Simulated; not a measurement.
**LaCl: response to strain**

Aim: deform LaCl (equal xx and yy strain of -2 %) and compute stress, forces and field gradients with LAPW, PAW and all-electron datasets made for the crystal.

Computed with an electronic-structure code (DFT PBEsol, scalar-relativistic, unless a step's input says otherwise).

**1. Starting point**

The structure is trigonal, space group R-3m (No. 166). The conventional cell has a = 4.103 Å, b = 4.103 Å, c = 27.596 Å, α = 90.00°, β = 90.00°, γ = 120.00°. Around La (site symmetry 3m) lie 3 Cl at 2.91 Å. Around Cl (site symmetry 3m) lie 3 La at 2.91 Å.

Coordinates:

```cif
data_structure
_symmetry_space_group_name_H-M 'P 1'
_symmetry_Int_Tables_number 1
_cell_length_a 9.4987
_cell_length_b 9.4987
_cell_length_c 9.4987
_cell_angle_alpha 24.943
_cell_angle_beta 24.943
_cell_angle_gamma 24.943
_cell_volume 134.08
loop_
_atom_site_label
_atom_site_type_symbol
_atom_site_fract_x
_atom_site_fract_y
_atom_site_fract_z
_atom_site_occupancy
La1 La 0.22101 0.22101 0.22101 1
La2 La 0.77899 0.77899 0.77899 1
Cl1 Cl 0.38430 0.38430 0.38430 1
Cl2 Cl 0.61570 0.61570 0.61570 1
```

Atoms are numbered in the order of the input: La1, La2, Cl3, Cl4.

**2. After the deformation**

Space group R-3m before, R-3m after.

**3. All-electron LAPW**

Contents of input.yaml:

```yaml
crystal:
  lattice:
    - [2.0102748866, 1.1606327469, 9.19867]
    - [-2.0102748866, 1.1606327469, 9.19867]
    - [0.0, -2.3212654938, 9.19867]
  atoms:
    - { symbol: La, position: [0.22101, 0.22101, 0.22101] }
    - { symbol: La, position: [0.77899, 0.77899, 0.77899] }
    - { symbol: Cl, position: [0.3843, 0.3843, 0.3843] }
    - { symbol: Cl, position: [0.6157, 0.6157, 0.6157] }
kpoints:
  mp_grid: { grid: [8, 8, 8] }
  band_path:
    path:
      - [0.0, 0.0, 0.0]
      - [0.5, 0.5, 0.5]
      - [0.8227200856, 0.1772799144, 0.5]
      - [0.5, -0.1772799144, 0.1772799144]
      - [0.5, 0.0, 0.0]
      - [0.0, 0.0, 0.0]
      - [0.3386399572, -0.3386399572, 0.0]
      - [0.6613600428, 0.0, 0.3386399572]
      - [0.5, 0.0, 0.5]
    npoints: 5
scf:
  occupations: { method: fermi_dirac, width: 0.03 }
hamiltonian:
  xc: pbesol
  pseudopotentials: { kind: all_electron, lapw: { basis_error: 0.0005 } }
output:
  forces: true
  stress: true
  eigenvalues: true
```

The run is started by

```console
$ dft run input.yaml --threads 1 --pin off --max-ram 4096MiB --backend cpu --events-out ev --progress --plain --runs-dir out
```

The log of the run:

```text
LAPW: plane waves up to 7.142 Å⁻¹, error target 5.0e-4 eV per atom; small_component_spin mean_spin; Cl in spheres of 1.359 Å, 15 of its electrons in bands, Dirac shells []; La in spheres of 1.515 Å, 29 of its electrons in bands, Dirac shells []
Engine: dft
Pseudopotentials: kind: all_electron
Pseudopotential: La, LAPW, valence charge 29, Koelling and Harmon's equation, gaussian nucleus
Pseudopotential: Cl, LAPW, valence charge 15, Koelling and Harmon's equation, gaussian nucleus
Functional definition: PBEsol
  exchange = pbesol_x
  correlation = pbesol_c
Crystal: 4 atoms, lattice volume = 128.774 Å³
Basis set: ecut = 194.330818947189 eV, 795 PW (Γ), FFT grids on a1−a3, a2−a3, a3, exchange–correlation at level 2
Bands: 53, of which v1, the nominal top of the filled ones, is band 44 counted from 1 (43 counted from 0)
Symmetry: 12 space group operations
Space group: R-3m (ITA 166), of the structure as read, at distance tolerance 5.0e-5 Å
k-points: 65 of 512
Non-local potential: La, projectors of the file, none
Non-local potential: Cl, projectors of the file, none
Initial density: superposition of atomic densities (chi_scale 0.1, normalization cell, long waves of neutral atoms (reshape's long-wave potential 3.19 eV rms, cloud 3.09 Å wide))
Initial wavefunctions: plane waves of lowest kinetic energy (no species holds an atomic orbital)
Functional: x = pbesol(κ = 0.804, μ = 0.12345679012345678), c = pbesol(β = 0.046)
iter 1 solved again at ethr=2.66e-3 eV; its pass at ethr=1.00e-1 eV (dr2=2.34e0 eV) is discarded
SCF iter   1: F=—  HF=-487123.661255 eV  |F-HF|=—  |Δ(HF+E_count)|=         —  Δρ=1.78e-2  dr2=2.34e0  ethr=2.66e-3  ⟨swp⟩=2.0  Hψ=21915  notcnv=0
preconditioner: auto → LDOS  [metal: Δε(μ)=0.003 eV  Ē_g=11.238 eV  σ=0.030 eV  W_gap=0.03  n_scr=36 (ndim 8)  ℏωp=18.5 eV  f_vac=0.089  D(μ)=11.65/eV (n_scr^D=148)  β→1.0]
SCF iter   2: F=—  HF=-487123.369564 eV  |F-HF|=—  |Δ(HF+E_count)|=   2.92e-1  Δρ=1.41e-2  dr2=4.35e-1  ethr=2.66e-3  ⟨swp⟩=3.1  Hψ=12317  notcnv=0
SCF iter   3: F=—  HF=-487123.160912 eV  |F-HF|=—  |Δ(HF+E_count)|=   2.09e-1  Δρ=4.59e-3  dr2=2.44e-1  ethr=4.94e-4  ⟨swp⟩=3.0  Hψ=12138  notcnv=0
SCF iter   4: F=—  HF=-487123.127741 eV  |F-HF|=—  |Δ(HF+E_count)|=   3.32e-2  Δρ=2.23e-3  dr2=5.19e-2  ethr=2.77e-4  ⟨swp⟩=3.0  Hψ=11183  notcnv=0
iter 5 solved again at ethr=4.35e-6 eV; its pass at ethr=5.90e-5 eV (dr2=3.83e-3 eV) is discarded
SCF iter   5: F=—  HF=-487123.119736 eV  |F-HF|=—  |Δ(HF+E_count)|=         —  Δρ=8.03e-4  dr2=3.80e-3  ethr=4.35e-6  ⟨swp⟩=2.0  Hψ=18579  notcnv=0
the basis was enlarged: its passes take 861.2 KiB over the memory plan, 1 of 1 planned eigensolver slots
SCF iter   6: F=—  HF=-487123.118559 eV  |F-HF|=—  |Δ(HF+E_count)|=   1.18e-3  Δρ=3.55e-4  dr2=2.32e-4  ethr=4.32e-6  ⟨swp⟩=3.0  Hψ=11020  notcnv=0
SCF iter   7: F=—  HF=-487123.118511 eV  |F-HF|=—  |Δ(HF+E_count)|=   4.82e-5  Δρ=1.81e-4  dr2=4.71e-5  ethr=2.63e-7  ⟨swp⟩=3.0  Hψ=11178  notcnv=0
SCF iter   8: F=—  HF=-487123.118489 eV  |F-HF|=—  |Δ(HF+E_count)|=   2.21e-5  Δρ=7.37e-5  dr2=4.38e-6  ethr=5.35e-8  ⟨swp⟩=3.0  Hψ=10894  notcnv=0
SCF iter   9: F=—  HF=-487123.118489 eV  |F-HF|=—  |Δ(HF+E_count)|=   1.96e-8  Δρ=2.58e-5  dr2=4.89e-7  ethr=4.98e-9  ⟨swp⟩=3.0  Hψ=10887  notcnv=0
SCF iter  10: F=-487123.118489 eV  HF=-487123.118489 eV  |F-HF|=2.01e-8  |Δ(HF+E_count)|=   1.61e-7  Δρ=1.13e-5  dr2=9.67e-8  ethr=5.55e-10  ⟨swp⟩=3.0  Hψ=10835  notcnv=0
SCF 1 converged in 10 iterations: F = -487123.118489 eV  dr2 = 9.67e-8
NSCF: frozen V_eff on 41 k-points
SCF converged after 10 iterations
Free energy (F): -487123.118489 eV
Harris-Foulkes:  -487123.118489 eV  (|F-HF|=2.01e-8)
Internal energy: -487123.088495 eV  (E = F + TS)
E sigma→0 (E₀):  -487123.103492 eV
Entropy (-TS):   -0.029994 eV (-7.498 meV/atom)
Fermi energy:    10.120152 eV
--- Per-component energies (eV) ---
  E_band       = -8105.677293
  E_kinetic    = 518637.616512
  E_xc         = -12417.249171
  E_electrostatic = -993343.455836  (all electrons and nuclei)
  E_smearing   = -0.029994  (= −TS)
  E_closure    = 0.000000  (closes the sum)
  E_atoms      = -487102.951231  (free atoms, spherical and without spin; not in F)
  Σ components = -487123.118489   (vs F -487123.118489, Δ=0.00e0)
  Basis errors (estimates in eV, not in F): energy 2.8e-4 per atom: plane waves 2.6e-4 (1.4e-4 summed), levels above the bands 3.2e-24, relativity 4.6e-9, radial functions 2.1e-5, core shells 4.3e-10; eigenvalues (radial functions only) 5.9e-7; not estimated: angular momenta, meshes, grids; target (lapw.basis_error) 5.0e-4; muffin-tin radii Cl 1.359 Å, La 1.515 Å
--- Forces (eV/Å), atoms counted from 1 ---
  atom   1  La    -0.00000000    -0.00000000    -0.31569996
  atom   2  La     0.00000000     0.00000000     0.31569996
  atom   3  Cl    -0.00000000    -0.00000000    -0.04407023
  atom   4  Cl     0.00000000     0.00000000     0.04407023
  max |Σ_I F_I| component: 2.31e-18 eV/Å
--- Stress (GPa, compression-positive) ---
       -0.105859       0.000000       0.000000
        0.000000      -0.105859       0.000000
        0.000000       0.000000      -0.163195
  P = ⅓ Tr σ = -0.1250 GPa (-1.250 kbar)
--- Band table (eV; the first three rows and the last of 65) ---
  k-point 0: bands = ["-249.4479", "-249.4479", "-237.1800", "-237.1800", "-183.1381", "-183.1381", "-183.1381", "-183.1381", "-183.1268", "-183.1268", "-176.3903", "-176.3903", "-176.3903", "-176.3903", "-176.3847", "-176.3847", "-87.2877", "-87.2877", "-87.2877", "-87.2877", "-87.2779", "-87.2779", "-87.2778", "-87.2778", "-87.2671", "-87.2671", "-23.0502", "-22.9703", "-7.8209", "-7.4601", "-6.4690", "-6.4690", "-6.3758", "-6.3758", "-5.8192", "-5.3705", "4.2447", "5.1931", "5.1931", "5.2558", "5.3666", "5.3666", "8.7804", "9.6446", "11.2698", "11.2698", "11.2837", "11.4146", "11.4146", "11.4836", "11.6889", "11.6889", "11.7048"]
  k-point 1: bands = ["-249.4479", "-249.4479", "-237.1800", "-237.1800", "-183.1381", "-183.1381", "-183.1381", "-183.1381", "-183.1268", "-183.1268", "-176.3903", "-176.3903", "-176.3903", "-176.3903", "-176.3847", "-176.3847", "-87.2877", "-87.2877", "-87.2877", "-87.2877", "-87.2779", "-87.2779", "-87.2778", "-87.2778", "-87.2671", "-87.2671", "-23.0384", "-22.9637", "-7.7685", "-7.4944", "-6.6115", "-6.4983", "-6.4912", "-6.3933", "-5.6925", "-5.4047", "4.3296", "5.0851", "5.1779", "5.2200", "5.3231", "5.3749", "9.0495", "9.6414", "10.6815", "11.2783", "11.3569", "11.4267", "11.4354", "11.5491", "11.6327", "11.6575", "11.7040"]
  k-point 2: bands = ["-249.4479", "-249.4479", "-237.1800", "-237.1800", "-183.1381", "-183.1381", "-183.1381", "-183.1381", "-183.1268", "-183.1268", "-176.3903", "-176.3903", "-176.3903", "-176.3903", "-176.3847", "-176.3847", "-87.2877", "-87.2877", "-87.2877", "-87.2877", "-87.2779", "-87.2779", "-87.2779", "-87.2778", "-87.2671", "-87.2671", "-23.0085", "-22.9487", "-7.6750", "-7.5875", "-6.9317", "-6.5657", "-6.5246", "-6.4376", "-5.6017", "-5.4913", "4.3796", "4.8877", "5.0721", "5.1454", "5.3738", "5.4115", "9.4447", "9.7000", "10.1838", "11.1161", "11.3459", "11.4498", "11.4586", "11.4719", "11.6146", "11.6354", "11.6883"]
  k-point 64: bands = ["-249.4479", "-249.4479", "-237.1800", "-237.1800", "-183.1381", "-183.1381", "-183.1381", "-183.1381", "-183.1268", "-183.1268", "-176.3903", "-176.3903", "-176.3903", "-176.3903", "-176.3847", "-176.3847", "-87.2877", "-87.2877", "-87.2877", "-87.2877", "-87.2779", "-87.2779", "-87.2778", "-87.2778", "-87.2671", "-87.2671", "-23.0502", "-22.9704", "-7.7310", "-7.5809", "-6.4688", "-6.4688", "-6.3760", "-6.3760", "-5.6803", "-5.4790", "4.3041", "5.1443", "5.2227", "5.2227", "5.3357", "5.3357", "9.0843", "9.5074", "11.2407", "11.2407", "11.2883", "11.4239", "11.4239", "11.4622", "11.4948", "11.6770", "11.6770"]
```

It took 55 s on 1 thread of Intel Xeon Platinum 8488C (Sapphire Rapids), shared host; peak memory 0.67 GiB.

This run gives: pressure -0.12 GPa; no gap; largest force 0.316 eV/Å.

**4. PAW with frozen cores**

Contents of input.yaml:

```yaml
crystal:
  lattice:
    - [2.0102748866, 1.1606327469, 9.19867]
    - [-2.0102748866, 1.1606327469, 9.19867]
    - [0.0, -2.3212654938, 9.19867]
  atoms:
    - { symbol: La, position: [0.22101, 0.22101, 0.22101] }
    - { symbol: La, position: [0.77899, 0.77899, 0.77899] }
    - { symbol: Cl, position: [0.3843, 0.3843, 0.3843] }
    - { symbol: Cl, position: [0.6157, 0.6157, 0.6157] }
kpoints:
  mp_grid: { grid: [8, 8, 8] }
scf:
  occupations: { method: fermi_dirac, width: 0.03 }
hamiltonian:
  xc: pbesol
  pseudopotentials: { kind: paw }
output:
  forces: true
  stress: true
  eigenvalues: true
  efg: { contact_densities: true }
```

The run is started by

```console
$ dft run input.yaml --threads 1 --pin off --max-ram 4096MiB --backend cpu --events-out ev --progress --plain --runs-dir out
```

The log of the run:

```text
basis.fft_grid_basis auto: the FFT boxes are laid along the combinations [[1, 0, -1], [0, 1, -1], [0, 0, 1]] of the cell's own vectors, 4.021, 4.021 and 9.487 Å long. The dense box has 27×27×64 points. Along the cell's own vectors, as sized, it would have 64×64×64, 5.62 times as many. Of the 12 symmetry operations that the crystal satisfies within crystal.symmetry.tolerance (time reversal apart; of a slab, those that keep its plane) the dense box along the cell's own vectors carries 12, and the one as laid loses 8 of those. basis.fft_grid_basis: typed keeps the cell's own vectors: state it where this run's energies or levels are differenced outside the engine with another run's, or held beside a run that keeps those vectors.
La: output.efg is read without spin–orbit coupling, which moves field gradients at and beside such atoms by some per cent and up to a factor of two; PAW files take it under magnetization.noncollinear and magnetization.spin_orbit
[... 1 set-up line as earlier in the session ...]
Pseudopotentials: kind: paw
Pseudopotential: La, paw, valence charge 11, recommended cutoff 420 eV (normal)
Pseudopotential: Cl, paw, valence charge 7, recommended cutoff 420 eV (normal)
[... 3 set-up lines as earlier in the session ...]
Crystal: 4 atoms, lattice volume = 128.774 Å³
Basis set: ecut = 420 eV, 2533 PW (Γ), FFT grids on a1−a3, a2−a3, a3, exchange–correlation on 54×54×128 points (8 copies of the dense FFT grid, shifted against one another)
Bands: 22, of which v1, the nominal top of the filled ones, is band 18 counted from 1 (17 counted from 0)
[... 2 set-up lines as earlier in the session ...]
k-points: 65 of 512
Non-local potential: La, projectors of the file, l = 0: 3, l = 1: 2, l = 2: 2, l = 3: 3
Non-local potential: Cl, projectors of the file, l = 0: 2, l = 1: 2, l = 2: 2
PAW form: soft (Blöchl's): semilocal exchange-correlation on the pseudo side does not see the compensation charge
PAW frozen core: La, regenerated for the run's functional, and the local potential with it (the file was generated under x = pbe(κ = 0.804, μ = 0.2195149727645171), c = pbe(β = 0.06672455060314922))
PAW frozen core: Cl, regenerated for the run's functional, and the local potential with it (the file was generated under x = pbe(κ = 0.804, μ = 0.2195149727645171), c = pbe(β = 0.06672455060314922))
PAW one-centre angular grid: La, 590 points (default); XC on 64 Gauss nodes
PAW one-centre angular grid: Cl, 110 points (default); XC on 64 Gauss nodes
Initial density: superposition of atomic densities (neutral atoms: chi_scale 0, normalization atom), corrected by the library's trained network
Initial wavefunctions: pseudopotential atomic-orbital guess
[... 1 set-up line as earlier in the session ...]
SCF iter   1: F=—  HF=-14449.755682 eV  |F-HF|=—  |Δ(HF+E_count)|=         —  Δρ=5.40e-3  dr2=2.09e-2  ethr=1.77e-3  ⟨swp⟩=6.9  Hψ=7305  notcnv=0
preconditioner: auto → LDOS  [metal: Δε(μ)=0.002 eV  Ē_g=11.213 eV  σ=0.030 eV  W_gap=0.02  n_scr=30 (ndim 8)  ℏωp=18.5 eV  f_vac=0.032  D(μ)=10.59/eV (n_scr^D=136)  β→1.0]
SCF iter   2: F=—  HF=-14449.756687 eV  |F-HF|=—  |Δ(HF+E_count)|=   1.01e-3  Δρ=1.34e-3  dr2=3.37e-3  ethr=5.81e-5  ⟨swp⟩=3.4  Hψ=3431  notcnv=0
SCF iter   3: F=—  HF=-14449.756422 eV  |F-HF|=—  |Δ(HF+E_count)|=   2.65e-4  Δρ=7.21e-4  dr2=8.45e-4  ethr=9.35e-6  ⟨swp⟩=3.7  Hψ=2927  notcnv=0  defer=5
SCF iter   4: F=—  HF=-14449.756214 eV  |F-HF|=—  |Δ(HF+E_count)|=   2.08e-4  Δρ=2.60e-4  dr2=1.20e-4  ethr=2.35e-6  ⟨swp⟩=2.1  Hψ=2377  notcnv=0
SCF iter   5: F=—  HF=-14449.756194 eV  |F-HF|=—  |Δ(HF+E_count)|=   2.00e-5  Δρ=9.19e-5  dr2=2.18e-5  ethr=3.34e-7  ⟨swp⟩=2.6  Hψ=2677  notcnv=0
SCF iter   6: F=—  HF=-14449.756184 eV  |F-HF|=—  |Δ(HF+E_count)|=   9.75e-6  Δρ=3.55e-5  dr2=7.07e-6  ethr=6.06e-8  ⟨swp⟩=2.6  Hψ=2472  notcnv=0
SCF iter   7: F=—  HF=-14449.756183 eV  |F-HF|=—  |Δ(HF+E_count)|=   1.04e-6  Δρ=1.33e-5  dr2=6.04e-7  ethr=1.96e-8  ⟨swp⟩=2.0  Hψ=1952  notcnv=0
SCF iter   8: F=-14449.756183 eV  HF=-14449.756183 eV  |F-HF|=1.35e-8  |Δ(HF+E_count)|=   1.31e-7  Δρ=4.07e-6  dr2=3.17e-8  ethr=2.78e-10  ⟨swp⟩=6.6  Hψ=7478  notcnv=0
SCF 1 converged in 8 iterations: F = -14449.756183 eV  dr2 = 3.17e-8
SCF converged after 8 iterations
Free energy (F): -14449.756183 eV
Harris-Foulkes:  -14449.756183 eV  (|F-HF|=1.35e-8)
Internal energy: -14449.726162 eV  (E = F + TS)
E sigma→0 (E₀):  -14449.741173 eV
Entropy (-TS):   -0.030021 eV (-7.505 meV/atom)
Fermi energy:    8.159928 eV
--- Per-component energies (eV) ---
  E_band       = -169.893460
  E_kinetic    = 705.247967
  E_local      = -1320.657985  (includes V_loc(G=0)·N_el)
  E_nonlocal   = 252.697911
  E_hartree    = 426.701503
  E_xc         = -487.177610
  E_vxc        = -535.251205  (∫ρ·V_xc dr)
  E_paw        = -11941.538664  (= ΣΔE_a)
  E_vpaw       = -125.331894  (= ΣTr[D̂ρ^β])
  E_aug_tail   = 0.000186  (compensation charges beyond the density's cutoff)
  E_ewald      = -2085.495352
  E_core_change = 0.495883  (= ΣΔE_core)
  E_smearing   = -0.030021  (= −TS)
  E_closure    = -0.000000  (closes the sum)
  Σ components = -14449.756183   (vs F -14449.756183, Δ=0.00e0)
--- Forces (eV/Å), atoms counted from 1 ---
  atom   1  La    -0.00000000    -0.00000000    -0.31372920
  atom   2  La     0.00000000     0.00000000     0.31372920
  atom   3  Cl     0.00000000     0.00000000    -0.04056758
  atom   4  Cl    -0.00000000    -0.00000000     0.04056758
  max |Σ_I F_I| component: 6.25e-17 eV/Å
--- Stress (GPa, compression-positive) ---
       -0.126481       0.000000       0.000000
        0.000000      -0.126481       0.000000
        0.000000       0.000000      -0.185132
  P = ⅓ Tr σ = -0.1460 GPa (-1.460 kbar)
--- PAW observables at the nuclei: V_zz in 10²¹ V/m², potentials from the cell's mean, atoms counted from 1 ---
  atom   1  La V_zz =    -1.227112   η = 0.0000   by run symmetry: allowed
            electrostatic potential = -9871.993994 V   contact ρ = 2244032.834239 e/Å³
  atom   2  La V_zz =    -1.227112   η = 0.0000   by run symmetry: allowed
            electrostatic potential = -9871.993994 V   contact ρ = 2244032.834239 e/Å³
  atom   3  Cl V_zz =    -0.873934   η = 0.0000   by run symmetry: allowed
            electrostatic potential = -1776.961144 V   contact ρ = 24018.127463 e/Å³
  atom   4  Cl V_zz =    -0.873934   η = 0.0000   by run symmetry: allowed
            electrostatic potential = -1776.961144 V   contact ρ = 24018.127463 e/Å³
--- Band table (eV; the first three rows and the last of 65) ---
  k-point 0: bands = ["-25.0133", "-24.9335", "-9.7818", "-9.4211", "-8.4304", "-8.4304", "-8.3373", "-8.3373", "-7.7804", "-7.3318", "2.2845", "3.2328", "3.2328", "3.2962", "3.4063", "3.4063", "6.8200", "7.6841", "9.3071", "9.3071", "9.3079", "9.4445"]
  k-point 1: bands = ["-25.0014", "-24.9269", "-9.7294", "-9.4555", "-8.5728", "-8.4597", "-8.4525", "-8.3548", "-7.6537", "-7.3659", "2.3694", "3.1248", "3.2177", "3.2598", "3.3635", "3.4146", "7.0892", "7.6813", "8.7184", "9.3141", "9.3847", "9.4552"]
  k-point 2: bands = ["-24.9716", "-24.9118", "-9.6361", "-9.5487", "-8.8926", "-8.5270", "-8.4857", "-8.3990", "-7.5630", "-7.4526", "2.4192", "2.9276", "3.1121", "3.1851", "3.4135", "3.4519", "7.4847", "7.7401", "8.2228", "9.1504", "9.3779", "9.4757"]
  k-point 64: bands = ["-25.0133", "-24.9335", "-9.6919", "-9.5419", "-8.4302", "-8.4302", "-8.3374", "-8.3374", "-7.6416", "-7.4402", "2.3439", "3.1849", "3.2624", "3.2624", "3.3754", "3.3754", "7.1237", "7.5469", "9.2791", "9.2791", "9.3129", "9.4533"]
```

It took 11 s on 1 thread of Intel Xeon Platinum 8488C (Sapphire Rapids), shared host; peak memory 0.56 GiB.

This run gives: pressure -0.15 GPa; no gap; largest force 0.314 eV/Å; Vzz La1 -1.23 (η = 0.00), Cl3 -0.87 (η = 0.00) (10²¹ V/m²).

(Part 1 of 2 ends here.)
